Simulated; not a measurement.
# CH₄Ge (quintet): one geometry, many settings

Aim: run CH₄Ge (quintet) at one geometry under a spread of methods and options, and see what each costs and gives.

Method: the settings change from run to run; program: unnamed code, Gaussian basis.

17 further runs of the same task are left out: 3 that didn't finish, 14 set aside as unsound or not needed.

### 1 What is computed

The geometry is a PBE0/def2-TZVP stationary point (not a proven minimum) of the parent state, kept for this charge and spin. No spin-orbit coupling is included. The filled d shell of Ge may be among the frozen orbitals whatever the setting's name suggests; the logs give the count.

6 atoms, charge 0, spin multiplicity 5.

Atoms are counted from 1 here; the program's logs count them from 0.

Bond lengths: Ge1–C2 1.925 Å, Ge1–H3 1.548 Å, Ge1–H4 1.548 Å, C2–H5 1.084 Å, C2–H6 1.087 Å. Angles: C2–Ge1–H3 111.4°, C2–Ge1–H4 111.4°, H3–Ge1–H4 108.7°, Ge1–C2–H5 122.3°, Ge1–C2–H6 121.7°, H5–C2–H6 115.9°.

### 2 BCCD(T) on ROHF/cc-pVDZ

in.yaml

```yaml
crystal:
  periodic: [false, false, false]
  atoms:
    - {symbol: Ge, position_ang: [0.030694, 0.000000, 0.303527]}
    - {symbol: C, position_ang: [-0.061588, 0.000000, -1.618867]}
    - {symbol: H, position_ang: [-0.645657, 1.257889, 0.901692]}
    - {symbol: H, position_ang: [-0.645656, -1.257890, 0.901692]}
    - {symbol: H, position_ang: [0.825261, 0.000000, -2.241892]}
    - {symbol: H, position_ang: [-1.012086, 0.000000, -2.145491]}
basis:
  gaussian: {orbitals: cc-pVDZ}
magnetization: {spin_polarized: false, initial_magnetization: 4}
correlation: {method: bccd_t, electrons: outside_noble_gas}
scf: {lower_state_search: off}
```

Run with:

```console
$ dft run in.yaml --threads 1 --pin off --events-out ev --progress --plain --max-ram 2393MiB
```

Log:

```text
Functional definition: HF
  name "HF"
  cite "Fock, Z. Phys. 61, 126 (1930) doi:10.1007/BF01340294"
  parent pbe
  exchange = exact_x
  correlation = 0
these checks for a lower state are left out or cut short: stability, starts, cluster_reference, orbital_swaps, neighbouring_geometries, increment
631 factors; integrals over basis functions are off by at most 1.2e-3 eV
mean field evaluation 1: about -57554.1786 eV, gradient 1.2e1 eV
mean field evaluation 2: about -57554.1821 eV, gradient 1.2e1 eV
mean field evaluation 4: about -57555.7748 eV, gradient 2.3e0 eV
mean field evaluation 8: about -57555.8795 eV, gradient 1.9e-1 eV
mean field -57555.88189533 eV, -2115.1396468756 hartree, gradient 4.7e-6 eV, S^2 6.000000; 0 other end points of the search recorded, 0 dependent functions left out
15 core orbitals not correlated: weight in the atoms' cores, before any rotation towards them, 0.998 or more for the frozen orbitals, at most 0.002 for the correlated occupied ones
reference -57555.88189533 eV, -2115.1396468756 hartree; 8, 4 occupied and 38, 42 virtual orbitals, 631 factors
second order -5.12226251 eV of doubles, -0.09899156 eV of singles
cycle   1  -6.01877052 eV  change   -8.0e-1 eV  update   7.8e-2
cycle   2  -6.30724182 eV  change   -2.9e-1 eV  update   3.3e-2
cycle   3  -6.34719233 eV  change   -4.0e-2 eV  update   1.8e-2
cycle   4  -6.33563530 eV  change    1.2e-2 eV  update   9.8e-3
cycle   5  -6.33310826 eV  change    2.5e-3 eV  update   4.2e-3
cycle   6  -6.33273258 eV  change    3.8e-4 eV  update   2.1e-3
cycle   7  -6.33294517 eV  change   -2.1e-4 eV  update   1.4e-3
cycle   8  -6.33325528 eV  change   -3.1e-4 eV  update   1.0e-3
cycle   9  -6.33287022 eV  change    3.9e-4 eV  update   7.2e-4
cycle  10  -6.33305011 eV  change   -1.8e-4 eV  update   4.8e-4
cycle  11  -6.33320461 eV  change   -1.5e-4 eV  update   3.0e-4
cycle  12  -6.33319892 eV  change    5.7e-6 eV  update   1.7e-4
cycle  13  -6.33301783 eV  change    1.8e-4 eV  update   9.1e-5
cycle  14  -6.33298901 eV  change    2.9e-5 eV  update   3.9e-5
cycle  15  -6.33300545 eV  change   -1.6e-5 eV  update   2.1e-5
cycle  16  -6.33301743 eV  change   -1.2e-5 eV  update   1.2e-5
perturbative correction -0.19232786 eV, -0.0070679185 hartree
Total energy: -57562.40724063 eV, -2115.3794488921 hartree
Checks for a lower state left out: stability, starts, cluster_reference, orbital_swaps, neighbouring_geometries, increment
```

It took 2.4 s on 1 thread of Arm Neoverse V2, shared host.

From the report: correlation -6.5253 eV; largest double amplitude 0.04.

### 3 CCSD(T)/STO-3G

in.yaml: that of step 2 with these lines changed.

```diff
@@ -10,5 +10,6 @@
 basis:
-  gaussian: {orbitals: cc-pVDZ}
-magnetization: {spin_polarized: false, initial_magnetization: 4}
-correlation: {method: bccd_t, electrons: outside_noble_gas}
-scf: {lower_state_search: off}
+  gaussian: {orbitals: STO-3G}
+magnetization: {spin_polarized: true, initial_magnetization: 4}
+hamiltonian: {xc: {name: PBE0}}
+correlation: {method: ccsd_t, electrons: all, diis_vectors: 2}
+scf: {omitted_lower_state_checks: [cluster_reference]}
```

Launched as before.

Log:

```text
Functional definition: PBE0
  name "PBE0"
  cite "Adamo & Barone, J. Chem. Phys. 110, 6158 (1999) doi:10.1063/1.478522"
  cite "Perdew, Burke & Ernzerhof, Phys. Rev. Lett. 77, 3865 (1996) doi:10.1103/PhysRevLett.77.3865"
  parent pbe
  parameter a = 0.25
  parameter kappa = 0.804
  parameter beta = 0.06672455060314922
  exchange = (1 - a)*pbe_x(kappa = kappa, mu = beta*pi^2/3) + a*exact_x
  correlation = pbe_c(beta = beta)
these checks for a lower state are left out or cut short: cluster_reference
297 factors; integrals over basis functions are off by at most 2.5e-5 eV
mean field evaluation 1: about -56887.1526 eV, gradient 9.1e1 eV
mean field evaluation 2: about -56887.1632 eV, gradient 9.1e1 eV
mean field evaluation 4: about -56876.0810 eV, gradient 6.1e1 eV
mean field evaluation 8: about -56934.2101 eV, gradient 2.5e0 eV
mean field evaluation 16: about -56934.4689 eV, gradient 1.0e-2 eV
mean field evaluation 32: about -56933.4636 eV, gradient 7.3e0 eV
mean field evaluation 64: about -56919.1326 eV, gradient 2.9e1 eV
mean field evaluation 96: about -56929.2627 eV, gradient 1.3e1 eV
mean field -56934.46892526 eV, -2092.3031414341 hartree, gradient 4.8e-6 eV, S^2 6.003223; 7 other end points of the search recorded, 0 dependent functions left out
reference -56897.07330047 eV, -2090.9288775710 hartree; 23, 19 occupied and 4, 8 virtual orbitals, 297 factors
second order -1.95447047 eV of doubles, -0.68663343 eV of singles
cycle   1  -2.99497055 eV  change   -5.4e-1 eV  update   8.8e-2
cycle   2  -3.44856773 eV  change   -4.5e-1 eV  update   5.4e-2
cycle   3  -3.59497696 eV  change   -1.5e-1 eV  update   3.0e-2
cycle   4  -3.66556971 eV  change   -7.1e-2 eV  update   1.8e-2
cycle   5  -3.66582697 eV  change   -2.6e-4 eV  update   9.4e-3
cycle   6  -3.66372441 eV  change    2.1e-3 eV  update   4.2e-3
cycle   7  -3.65664185 eV  change    7.1e-3 eV  update   2.0e-3
cycle   8  -3.65314459 eV  change    3.5e-3 eV  update   1.2e-3
cycle   9  -3.65127367 eV  change    1.9e-3 eV  update   7.2e-4
cycle  10  -3.65093653 eV  change    3.4e-4 eV  update   5.2e-4
cycle  11  -3.65018754 eV  change    7.5e-4 eV  update   4.0e-4
cycle  12  -3.65008652 eV  change    1.0e-4 eV  update   2.9e-4
cycle  13  -3.64982998 eV  change    2.6e-4 eV  update   2.5e-4
cycle  14  -3.64976509 eV  change    6.5e-5 eV  update   2.1e-4
cycle  15  -3.64976619 eV  change   -1.1e-6 eV  update   1.8e-4
cycle  16  -3.64993024 eV  change   -1.6e-4 eV  update   1.5e-4
cycle  17  -3.64999043 eV  change   -6.0e-5 eV  update   1.0e-4
cycle  18  -3.65006020 eV  change   -7.0e-5 eV  update   6.8e-5
cycle  19  -3.65008105 eV  change   -2.1e-5 eV  update   4.9e-5
cycle  20  -3.65010419 eV  change   -2.3e-5 eV  update   3.5e-5
perturbative correction -0.04358088 eV, -0.0016015677 hartree
WARN: these amplitudes may be one of several solutions (largest doubles amplitude 0.06, level shift 1.72 eV)
Total energy: -56900.76698554 eV, -2091.0646179935 hartree
Checks for a lower state left out: cluster_reference
```

It took 4.9 s on 1 thread of Arm Neoverse V2, shared host.

From the report: ⟨S²⟩ of the determinant 6.003 (pure quintet: 6.00); correlation -3.6937 eV; T1 0.043; largest double amplitude 0.06. The orbitals are Kohn-Sham ones, so correlation energy and T1 don't compare with those on Hartree-Fock orbitals. The report flags that the cluster equations may have other roots.

### 4 BCCD(T)/6-31G*

in.yaml: that of step 3 with these lines changed.

```diff
@@ -10,6 +10,6 @@
 basis:
-  gaussian: {orbitals: STO-3G}
+  gaussian: {orbitals: "6-31G*", fitting: {mean_field: def2-universal-jkfit}}
 magnetization: {spin_polarized: true, initial_magnetization: 4}
 hamiltonian: {xc: {name: PBE0}}
-correlation: {method: ccsd_t, electrons: all, diis_vectors: 2}
-scf: {omitted_lower_state_checks: [cluster_reference]}
+correlation: {method: bccd_t, electrons: outside_noble_gas}
+scf: {lower_state_search: off}
```

Launched as before.

Log:

```text
Functional definition: PBE0
  name "PBE0"
  cite "Adamo & Barone, J. Chem. Phys. 110, 6158 (1999) doi:10.1063/1.478522"
  cite "Perdew, Burke & Ernzerhof, Phys. Rev. Lett. 77, 3865 (1996) doi:10.1103/PhysRevLett.77.3865"
  parent pbe
  parameter a = 0.25
  parameter kappa = 0.804
  parameter beta = 0.06672455060314922
  exchange = (1 - a)*pbe_x(kappa = kappa, mu = beta*pi^2/3) + a*exact_x
  correlation = pbe_c(beta = beta)
these checks for a lower state are left out or cut short: stability, starts, cluster_reference, orbital_swaps, neighbouring_geometries, increment
413 factors; integrals over basis functions are off by at most 8.3e-2 eV
mean field evaluation 1: about -57588.8087 eV, gradient 2.5e1 eV
mean field evaluation 2: about -57588.8088 eV, gradient 2.5e1 eV
mean field evaluation 4: about -57591.6986 eV, gradient 7.0e0 eV
mean field evaluation 8: about -57592.2444 eV, gradient 2.8e-1 eV
mean field evaluation 16: about -57592.2978 eV, gradient 2.1e-1 eV
mean field evaluation 32: about -57592.5728 eV, gradient 2.2e0 eV
mean field -57592.88377823 eV, -2116.4994409911 hartree, gradient 1.4e-6 eV, S^2 6.005585; 0 other end points of the search recorded, 0 dependent functions left out
15 core orbitals not correlated: weight in the atoms' cores, before any rotation towards them, 0.998 or more for the frozen orbitals, at most 0.001 for the correlated occupied ones
reference -57548.36177737 eV, -2114.8632876377 hartree; 8, 4 occupied and 35, 39 virtual orbitals, 413 factors
second order -4.79122782 eV of doubles, -0.24117836 eV of singles
cycle   1  -5.53815828 eV  change   -5.1e-1 eV  update   7.4e-2
cycle   2  -5.74261236 eV  change   -2.0e-1 eV  update   2.6e-2
cycle   3  -5.81787667 eV  change   -7.5e-2 eV  update   1.3e-2
cycle   4  -5.82030512 eV  change   -2.4e-3 eV  update   5.1e-3
cycle   5  -5.82016451 eV  change    1.4e-4 eV  update   3.1e-3
cycle   6  -5.82069074 eV  change   -5.3e-4 eV  update   2.2e-3
cycle   7  -5.82081959 eV  change   -1.3e-4 eV  update   1.4e-3
cycle   8  -5.82079099 eV  change    2.9e-5 eV  update   6.2e-4
cycle   9  -5.82064175 eV  change    1.5e-4 eV  update   2.6e-4
cycle  10  -5.82063255 eV  change    9.2e-6 eV  update   1.3e-4
cycle  11  -5.82064904 eV  change   -1.6e-5 eV  update   7.3e-5
cycle  12  -5.82064978 eV  change   -7.4e-7 eV  update   3.4e-5
cycle  13  -5.82062968 eV  change    2.0e-5 eV  update   1.7e-5
cycle  14  -5.82062112 eV  change    8.6e-6 eV  update   8.5e-6
perturbative correction -0.16883910 eV, -0.0062047223 hartree
Total energy: -57554.35123758 eV, -2115.0833962408 hartree
Checks for a lower state left out: stability, starts, cluster_reference, orbital_swaps, neighbouring_geometries, increment
```

Run time: 6 s. Hardware: 1 thread of Arm Neoverse V2, shared host.

From the report: ⟨S²⟩ of the determinant 6.006 (pure quintet: 6.00); correlation -5.9895 eV; largest double amplitude 0.04.

### 5 CCSD(T)/6-31G

in.yaml: that of step 4 with these lines changed.

```diff
@@ -10,6 +10,7 @@
 basis:
-  gaussian: {orbitals: "6-31G*", fitting: {mean_field: def2-universal-jkfit}}
-magnetization: {spin_polarized: true, initial_magnetization: 4}
-hamiltonian: {xc: {name: PBE0}}
-correlation: {method: bccd_t, electrons: outside_noble_gas}
-scf: {lower_state_search: off}
+  gaussian: {orbitals: 6-31G}
+magnetization: {spin_polarized: false, initial_magnetization: 4}
+hamiltonian: {xc: {name: PBE}, pseudopotentials: {relativity: none}}
+correlation: {method: ccsd_t, electrons: outside_noble_gas}
+accuracy: high
+scf: {omitted_lower_state_checks: [cluster_reference]}
```

The command is unchanged.

Log:

```text
Functional definition: PBE
  name "PBE"
  cite "Perdew, Burke & Ernzerhof, Phys. Rev. Lett. 77, 3865 (1996) doi:10.1103/PhysRevLett.77.3865"
  parent pbe
  parameter kappa = 0.804
  parameter beta = 0.06672455060314922
  exchange = pbe_x(kappa = kappa, mu = beta*pi^2/3)
  correlation = pbe_c(beta = beta)
these checks for a lower state are left out or cut short: cluster_reference
932 factors; integrals over basis functions are off by at most 4.3e-9 eV
mean field evaluation 1: about -57583.2737 eV, gradient 3.9e1 eV
mean field evaluation 2: about -57583.2632 eV, gradient 3.9e1 eV
mean field evaluation 4: about -57585.7805 eV, gradient 1.7e1 eV
mean field evaluation 8: about -57588.8221 eV, gradient 3.9e0 eV
mean field evaluation 16: about -57588.9183 eV, gradient 4.8e-4 eV
mean field evaluation 32: about -57588.2190 eV, gradient 8.2e-8 eV
mean field evaluation 64: about -57588.9183 eV, gradient 2.7e-7 eV
mean field evaluation 96: about -57588.3646 eV, gradient 1.7e0 eV
mean field evaluation 128: about -57588.8534 eV, gradient 3.2e0 eV
mean field -57588.91828649 eV, -2116.3537118578 hartree, gradient 1.5e-8 eV, S^2 6.000000; 9 other end points of the search recorded, 0 dependent functions left out
15 core orbitals not correlated: weight in the atoms' cores, before any rotation towards them, 0.996 or more for the frozen orbitals, at most 0.002 for the correlated occupied ones
reference -57546.21748457 eV, -2114.7844863306 hartree; 8, 4 occupied and 23, 27 virtual orbitals, 932 factors
second order -3.28925092 eV of doubles, -0.42512247 eV of singles
cycle   1  -4.15532915 eV  change   -4.5e-1 eV  update   6.7e-2
cycle   2  -4.38856294 eV  change   -2.3e-1 eV  update   2.9e-2
cycle   3  -4.44877388 eV  change   -6.0e-2 eV  update   1.2e-2
cycle   4  -4.45246327 eV  change   -3.7e-3 eV  update   6.3e-3
cycle   5  -4.45496332 eV  change   -2.5e-3 eV  update   3.9e-3
cycle   6  -4.45532246 eV  change   -3.6e-4 eV  update   2.6e-3
cycle   7  -4.45611010 eV  change   -7.9e-4 eV  update   1.5e-3
cycle   8  -4.45612410 eV  change   -1.4e-5 eV  update   5.7e-4
cycle   9  -4.45602133 eV  change    1.0e-4 eV  update   2.2e-4
cycle  10  -4.45605664 eV  change   -3.5e-5 eV  update   1.2e-4
cycle  11  -4.45604997 eV  change    6.7e-6 eV  update   5.9e-5
cycle  12  -4.45607461 eV  change   -2.5e-5 eV  update   2.7e-5
cycle  13  -4.45606055 eV  change    1.4e-5 eV  update   1.1e-5
cycle  14  -4.45606027 eV  change    2.8e-7 eV  update   4.9e-6
cycle  15  -4.45606027 eV  change    2.1e-9 eV  update   2.1e-6
cycle  16  -4.45606072 eV  change   -4.5e-7 eV  update   9.4e-7
cycle  17  -4.45606097 eV  change   -2.4e-7 eV  update   4.5e-7
cycle  18  -4.45606091 eV  change    5.7e-8 eV  update   2.6e-7
cycle  19  -4.45606093 eV  change   -2.5e-8 eV  update   1.5e-7
cycle  20  -4.45606092 eV  change    1.6e-8 eV  update   9.2e-8
cycle  21  -4.45606093 eV  change   -8.8e-9 eV  update   5.3e-8
cycle  22  -4.45606092 eV  change    1.8e-9 eV  update   3.0e-8
cycle  23  -4.45606092 eV  change    7.2e-9 eV  update   2.2e-8
cycle  24  -4.45606083 eV  change    8.3e-8 eV  update   8.2e-8
cycle  25  -4.45606082 eV  change    1.9e-8 eV  update   4.0e-8
cycle  26  -4.45606082 eV  change   -6.1e-9 eV  update   2.3e-8
cycle  27  -4.45606082 eV  change  -5.5e-10 eV  update   1.4e-8
cycle  28  -4.45606082 eV  change    2.9e-9 eV  update   8.7e-9
cycle  29  -4.45606082 eV  change    3.2e-9 eV  update   4.9e-9
cycle  30  -4.45606081 eV  change    1.3e-9 eV  update   2.3e-9
cycle  31  -4.45606081 eV  change   4.7e-10 eV  update   1.2e-9
perturbative correction -0.09684157 eV, -0.0035588620 hartree
Total energy: -57550.77038695 eV, -2114.9518024071 hartree
Checks for a lower state left out: cluster_reference
```

Run time: 27 s. Hardware: 1 thread of Arm Neoverse V2, shared host.

From the report: correlation -4.5529 eV; T1 0.035; largest double amplitude 0.05. The orbitals are Kohn-Sham ones, so correlation energy and T1 don't compare with those on Hartree-Fock orbitals.

(Part 1 of 2 ends here.)
